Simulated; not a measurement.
# Bi2Te3: stress in a strained cell, part 2 of 2

Bi2Te3 is deformed so: equal xx and yy strain of -2 %. What stress and forces result, by LAPW, PAW and all-electron datasets made for the crystal?

DFT LDA; a database cell (COD). «Crystal datasets» are all-electron PAW datasets made for this crystal.

## (5) Datasets made for this crystal

The input, input.yaml:

```yaml
crystal:
  lattice:
    - [2.1643312288, 1.2495772175, 9.94667]
    - [-2.1643312288, 1.2495772175, 9.94667]
    - [0.0, -2.4991544352, 9.94667]
  atoms:
    - { symbol: Bi, position: [0.812, 0.812, 0.812] }
    - { symbol: Bi, position: [0.402, 0.402, 0.402] }
    - { symbol: Te, position: [0.611, 0.611, 0.611] }
    - { symbol: Te, position: [0.2, 0.2, 0.2] }
    - { symbol: Te, position: [0.0, 0.0, 0.0] }
kpoints:
  mp_grid: { grid: [8, 8, 8] }
scf:
  occupations: { method: fermi_dirac, width: 0.08 }
hamiltonian:
  xc: lda
  pseudopotentials: { kind: all_electron, datasets: crystal }
output:
  forces: true
  stress: true
  eigenvalues: true
  efg: { contact_densities: true }
```

Started as:

```
$ dft run input.yaml --threads 2 --pin off --max-ram 8192MiB --backend cpu --events-out ev --progress --plain --runs-dir out
```

The log of the run:

```text
basis.fft_grid_basis auto: the FFT boxes are laid along the combinations [[1, 0, -1], [0, 1, -1], [0, 0, 1]] of the cell's own vectors, 4.329, 4.329 and 10.256 Å long. The dense box has 24×24×54 points. Along the cell's own vectors, as sized, it would have 54×54×54, 5.06 times as many. Of the 6 symmetry operations that the crystal satisfies within crystal.symmetry.tolerance (time reversal apart; of a slab, those that keep its plane) the dense box along the cell's own vectors carries 6, and the one as laid loses 4 of those. basis.fft_grid_basis: typed keeps the cell's own vectors: state it where this run's energies or levels are differenced outside the engine with another run's, or held beside a run that keeps those vectors.
hamiltonian.pseudopotentials.datasets: crystal makes datasets for this crystal and solves the spheres of its atoms anew in each pass: cutoff 240.0 eV, the density's 960.0 eV; for an error of 0.50 meV an atom under PBE, 2.5 meV for the cell; an energy difference from a run of another recipe may be off by several times the error for the cell, under r2SCAN by more, where some 0.1 meV an atom stays at smaller errors; Te in spheres of 1.376 Å, 6 of its electrons in bands, 10 on its site; Bi in spheres of 1.376 Å, 15 of its electrons in bands; only band paths and densities of states list, in semicore columns, the levels of the semicore shells that are solved separately: 4d of Te
Te, Bi: output.efg is read without spin–orbit coupling, which moves field gradients at and beside such atoms by some per cent and up to a factor of two; PAW files take it under magnetization.noncollinear and magnetization.spin_orbit
Engine: dft
Pseudopotentials: kind: all_electron
Pseudopotential: Bi, paw, valence charge 15, recommended cutoff 240 eV (normal), Koelling and Harmon's equation, gaussian nucleus
Pseudopotential: Te, paw, valence charge 16, recommended cutoff 240 eV (normal), Koelling and Harmon's equation, gaussian nucleus
Functional definition: SPW92
  exchange = slater_x
  correlation = pw_c
Crystal: 5 atoms, lattice volume = 161.405 Å³
Basis set: ecut = 240 eV, 1393 PW (Γ), FFT grids on a1−a3, a2−a3, a3
Bands: 29, of which v1, the nominal top of the filled ones, is band 24 counted from 1 (23 counted from 0)
Symmetry: 6 space group operations
Space group: R3m (ITA 160), of the structure as read, at distance tolerance 5.4e-5 Å
k-points: 65 of 512 (time reversal used)
Non-local potential: Bi, projectors of the file, l = 0: 1, l = 1: 1, l = 2: 2
Non-local potential: Te, projectors of the file, l = 0: 1, l = 1: 1
PAW form: soft (Blöchl's): semilocal exchange-correlation on the pseudo side does not see the compensation charge
PAW one-centre angular grid: Bi, 590 points (default); XC on its mesh's 1809 points in the sphere
PAW one-centre angular grid: Te, 110 points (default); XC on its mesh's 1857 points in the sphere
Initial density: superposition of atomic densities (neutral atoms: chi_scale 0, normalization atom)
Initial wavefunctions: pseudopotential atomic-orbital guess
Functional: x = slater, c = lda
iter 1 solved again at ethr=7.98e-4 eV; its pass at ethr=1.00e-1 eV (dr2=3.83e-1 eV) is discarded
SCF iter   1: F=—  HF=-1724986.223355 eV  |F-HF|=—  |Δ(HF+E_count)|=         —  Δρ=1.22e-2  dr2=3.66e-1  ethr=7.98e-4  ⟨swp⟩=5.8  Hψ=10867  notcnv=0
preconditioner: auto → Kerker (q_TF=auto, 2.229 Å⁻¹)  [metal: Δε(μ)=0.034 eV  Ē_g=7.599 eV  σ=0.080 eV  W_gap=0.11  n_scr=30 (ndim 8)  ℏωp=15.5 eV  f_vac=0.000  D(μ)=1.09/eV (n_scr^D=2)]
SCF iter   2: F=—  HF=-1724986.134504 eV  |F-HF|=—  |Δ(HF+E_count)|=   8.89e-2  Δρ=6.81e-3  dr2=1.16e-1  ethr=7.63e-4  ⟨swp⟩=3.2  Hψ=3898  notcnv=0  defer=4
SCF iter   3: F=—  HF=-1724986.092937 eV  |F-HF|=—  |Δ(HF+E_count)|=   4.16e-2  Δρ=1.62e-3  dr2=1.33e-2  ethr=2.42e-4  ⟨swp⟩=3.1  Hψ=4386  notcnv=0  defer=1
SCF iter   4: F=—  HF=-1724986.095379 eV  |F-HF|=—  |Δ(HF+E_count)|=   2.44e-3  Δρ=6.55e-4  dr2=2.19e-3  ethr=2.76e-5  ⟨swp⟩=3.0  Hψ=4239  notcnv=0  defer=1
SCF iter   5: F=—  HF=-1724986.095071 eV  |F-HF|=—  |Δ(HF+E_count)|=   3.08e-4  Δρ=2.76e-4  dr2=7.18e-4  ethr=4.56e-6  ⟨swp⟩=2.6  Hψ=3615  notcnv=0
iter 6 solved again at ethr=1.49e-7 eV; its pass at ethr=1.50e-6 eV (dr2=7.15e-5 eV) is discarded
SCF iter   6: F=—  HF=-1724986.095003 eV  |F-HF|=—  |Δ(HF+E_count)|=   6.77e-5  Δρ=9.68e-5  dr2=6.78e-5  ethr=1.49e-7  ⟨swp⟩=2.3  Hψ=7300  notcnv=0
SCF iter   7: F=—  HF=-1724986.094992 eV  |F-HF|=—  |Δ(HF+E_count)|=   1.11e-5  Δρ=3.74e-5  dr2=1.07e-5  ethr=1.41e-7  ⟨swp⟩=3.2  Hψ=3848  notcnv=0
SCF iter   8: F=—  HF=-1724986.094991 eV  |F-HF|=—  |Δ(HF+E_count)|=   1.23e-6  Δρ=1.13e-5  dr2=7.08e-7  ethr=2.23e-8  ⟨swp⟩=3.0  Hψ=3732  notcnv=0
SCF iter   9: F=—  HF=-1724986.094991 eV  |F-HF|=—  |Δ(HF+E_count)|=   9.99e-8  Δρ=5.24e-6  dr2=1.00e-7  ethr=1.48e-9  ⟨swp⟩=3.7  Hψ=4092  notcnv=0
SCF iter  10: F=-1724986.094991 eV  HF=-1724986.094991 eV  |F-HF|=1.42e-8  |Δ(HF+E_count)|=   1.54e-8  Δρ=2.01e-6  dr2=2.10e-8  ethr=2.09e-10  ⟨swp⟩=3.0  Hψ=3883  notcnv=0
SCF 1 converged in 10 iterations: F = -1724986.094991 eV  dr2 = 2.10e-8
  Residual-converged pass: ⟨swp⟩=3.3  Hψ=4525  notcnv=0  max |occ|·‖R‖ = 6.5e-6 eV (tolerance 6.7e-6 eV)  dr2=2.01e-8  dr2_onsite=4.99e-9  max |Δocc| = 7.7e-9
SCF converged after 10 iterations
Free energy (F): -1724986.094991 eV
Harris-Foulkes:  -1724986.094991 eV  (|F-HF|=1.42e-8)
Internal energy: -1724986.062549 eV  (E = F + TS)
E sigma→0 (E₀):  -1724986.078770 eV
Entropy (-TS):   -0.032442 eV (-6.488 meV/atom)
Past the cutoff: the bands carry plane waves up to 1.75 times it, of which those up to 1.5 times it add -0.000270 eV an atom, each by itself; the spheres take 0.000547 eV an atom off the energy for waves past 1.75 times it
By the cutoff:   a pressure is off by up to 0.007 GPa (1.2 times the spheres' own share and the shells' term, over an atom's volume, and 0.004 GPa: a bound that held against runs at twice the plane waves)
Past the cutoffs: a stress includes 0.0013 GPa for waves and charges beyond them, in addition to the slope of what the spheres take
In the spheres:  the bands' charges fall short by 1.6e-6 e at most (sound up to 1e-3), those of shells solved beside the bands by 3.6e-7 e (sound up to 5e-4)
Fermi energy:    12.749571 eV
--- Per-component energies (eV) ---
  The terms above E_closure are by the made datasets' own strengths, without shells solved beside the bands.
--- Forces (eV/Å), atoms counted from 1 ---
  atom   1  Bi     0.00000000     0.00000000    -0.96623286
  atom   2  Bi     0.00000000     0.00000000    -0.44241847
  atom   3  Te     0.00000000     0.00000000    -0.80948334
  atom   4  Te     0.00000000    -0.00000000     0.89086133
  atom   5  Te     0.00000000    -0.00000000     1.32723874
  max |Σ_I F_I| component: 3.46e-5 eV/Å
--- Stress (GPa, compression-positive) ---
        0.698803       0.000000       0.000000
        0.000000       0.698803       0.000000
        0.000000       0.000000      -0.877617
  P = ⅓ Tr σ = 0.1733 GPa (1.733 kbar)
  It holds what live shells' own plane waves past their cutoff add
--- PAW observables at the nuclei: V_zz in 10²¹ V/m², potentials from the cell's mean, atoms counted from 1 ---
  atom   1  Bi V_zz =    -3.441045   η = 0.0000   by run symmetry: allowed
            electrostatic potential = -17822.967065 V   contact ρ = 17824468.889930 e/Å³
  atom   2  Bi V_zz =    +2.716101   η = 0.0000   by run symmetry: allowed
            electrostatic potential = -17823.495354 V   contact ρ = 17824335.186550 e/Å³
  atom   3  Te V_zz =    +2.555507   η = 0.0000   by run symmetry: allowed
            electrostatic potential = -8645.192576 V   contact ρ = 1462809.974507 e/Å³
  atom   4  Te V_zz =    +2.630169   η = 0.0000   by run symmetry: allowed
            electrostatic potential = -8644.985364 V   contact ρ = 1462807.718335 e/Å³
  atom   5  Te V_zz =    +4.189260   η = 0.0000   by run symmetry: allowed
            electrostatic potential = -8644.630677 V   contact ρ = 1462835.543730 e/Å³
--- Band table (eV; the first three rows and the last of 65) ---
  k-point 0: bands = ["-10.3430", "-10.3430", "-10.3084", "-10.3084", "-10.3055", "-9.7273", "-9.7231", "-9.7231", "-9.7130", "-9.7130", "-1.1905", "-0.4819", "1.0591", "3.6649", "3.8707", "10.0366", "10.0433", "10.0433", "10.4392", "10.6158", "10.6158", "12.3062", "12.3062", "12.3340", "12.7337", "13.0772", "13.0772", "14.9196"]
  k-point 1: bands = ["-10.3441", "-10.3413", "-10.3092", "-10.3078", "-10.3040", "-9.7274", "-9.7245", "-9.7230", "-9.7131", "-9.7113", "-1.0497", "-0.3615", "1.1652", "3.4667", "3.8199", "9.0541", "9.3687", "9.7281", "10.3804", "10.4908", "11.0630", "11.5720", "12.1089", "12.1501", "13.4426", "13.7099", "13.8025", "14.7268"]
  k-point 2: bands = ["-10.3470", "-10.3378", "-10.3111", "-10.3056", "-10.3000", "-9.7325", "-9.7235", "-9.7232", "-9.7129", "-9.7066", "-0.6370", "-0.0247", "1.4560", "2.9007", "3.5546", "8.1285", "8.7187", "9.2216", "9.2526", "10.0038", "10.4211", "11.8268", "12.2002", "12.3295", "13.3450", "13.5844", "13.8175", "15.1414"]
  k-point 64: bands = ["-10.3430", "-10.3430", "-10.3084", "-10.3084", "-10.3055", "-9.7273", "-9.7231", "-9.7231", "-9.7130", "-9.7130", "-1.0149", "-0.8107", "1.6974", "2.4423", "4.7151", "9.5578", "10.0383", "10.0383", "10.6484", "10.6484", "10.9421", "11.8718", "12.0655", "12.0655", "13.2303", "13.6453", "13.6453", "14.4325"]
```

Run time: 23 s. Hardware: 2 threads of Intel Xeon Platinum 8488C (Sapphire Rapids), shared host; peak memory 1.3 GiB.

Read from it: pressure 0.17 GPa; no gap; largest force 1.327 eV/Å; Vzz Bi1 -3.44 (η = 0.00), Bi2 2.72 (η = 0.00), Te3 2.56 (η = 0.00), Te4 2.63 (η = 0.00) (10²¹ V/m²).

## (6) Side by side

Stress (GPa, compression positive):

```tsv
method	xx	yy	zz	yz	xz	xy
LAPW	0.70	0.70	-0.88	0.00	0.00	0.00
PAW	0.68	0.68	-0.90	0.00	0.00	0.00
crystal datasets	0.70	0.70	-0.88	0.00	0.00	0.00
```

Forces (eV/Å):

```tsv
atom	LAPW x	LAPW y	LAPW z	PAW x	PAW y	PAW z	crystal datasets x	crystal datasets y	crystal datasets z
Bi1	0.000	0.000	-0.966	0.000	0.000	-0.965	0.000	0.000	-0.966
Bi2	0.000	0.000	-0.442	0.000	0.000	-0.443	0.000	0.000	-0.442
Te3	0.000	0.000	-0.809	0.000	0.000	-0.807	0.000	0.000	-0.809
Te4	0.000	0.000	0.891	0.000	0.000	0.889	0.000	0.000	0.891
Te5	0.000	0.000	1.327	0.000	0.000	1.326	0.000	0.000	1.327
```

| method | pressure (GPa) | largest force (eV/Å) | Vzz Bi1 (10²¹ V/m²) | Vzz Bi2 (10²¹ V/m²) | Vzz Te3 (10²¹ V/m²) | SCF cycles, all passes |
| --- | --- | --- | --- | --- | --- | --- |
| LAPW | 0.18 | 1.327 | – | – | – | 8 |
| PAW | 0.15 | 1.326 | -3.39 | 2.71 | 2.56 | 8 |
| crystal datasets | 0.17 | 1.327 | -3.44 | 2.72 | 2.56 | 10 |

## (7) Outcome

This closing draws on all 2 parts.

| quantity | value |
| --- | --- |
| pressure | LAPW 0.18, PAW 0.15, crystal datasets 0.17 GPa |
| largest shear or deviatoric stress (LAPW) | 1.05 GPa |

What this shows: The largest part of the stress beyond the pressure is 1.05 GPa in size, in the zz component; the atoms are carried along and not relaxed. No run of the undeformed cell stands beside it, so the pressure holds what the given cell had before the change. PAW: stress within 0.02 GPa of LAPW, forces within 2 meV/Å. Crystal datasets: stress within 0.01 GPa of LAPW, forces within 1 meV/Å. Spin-orbit coupling is left out, though the cell holds Bi; in elements this heavy it can shift bands and gaps by tenths of an eV.
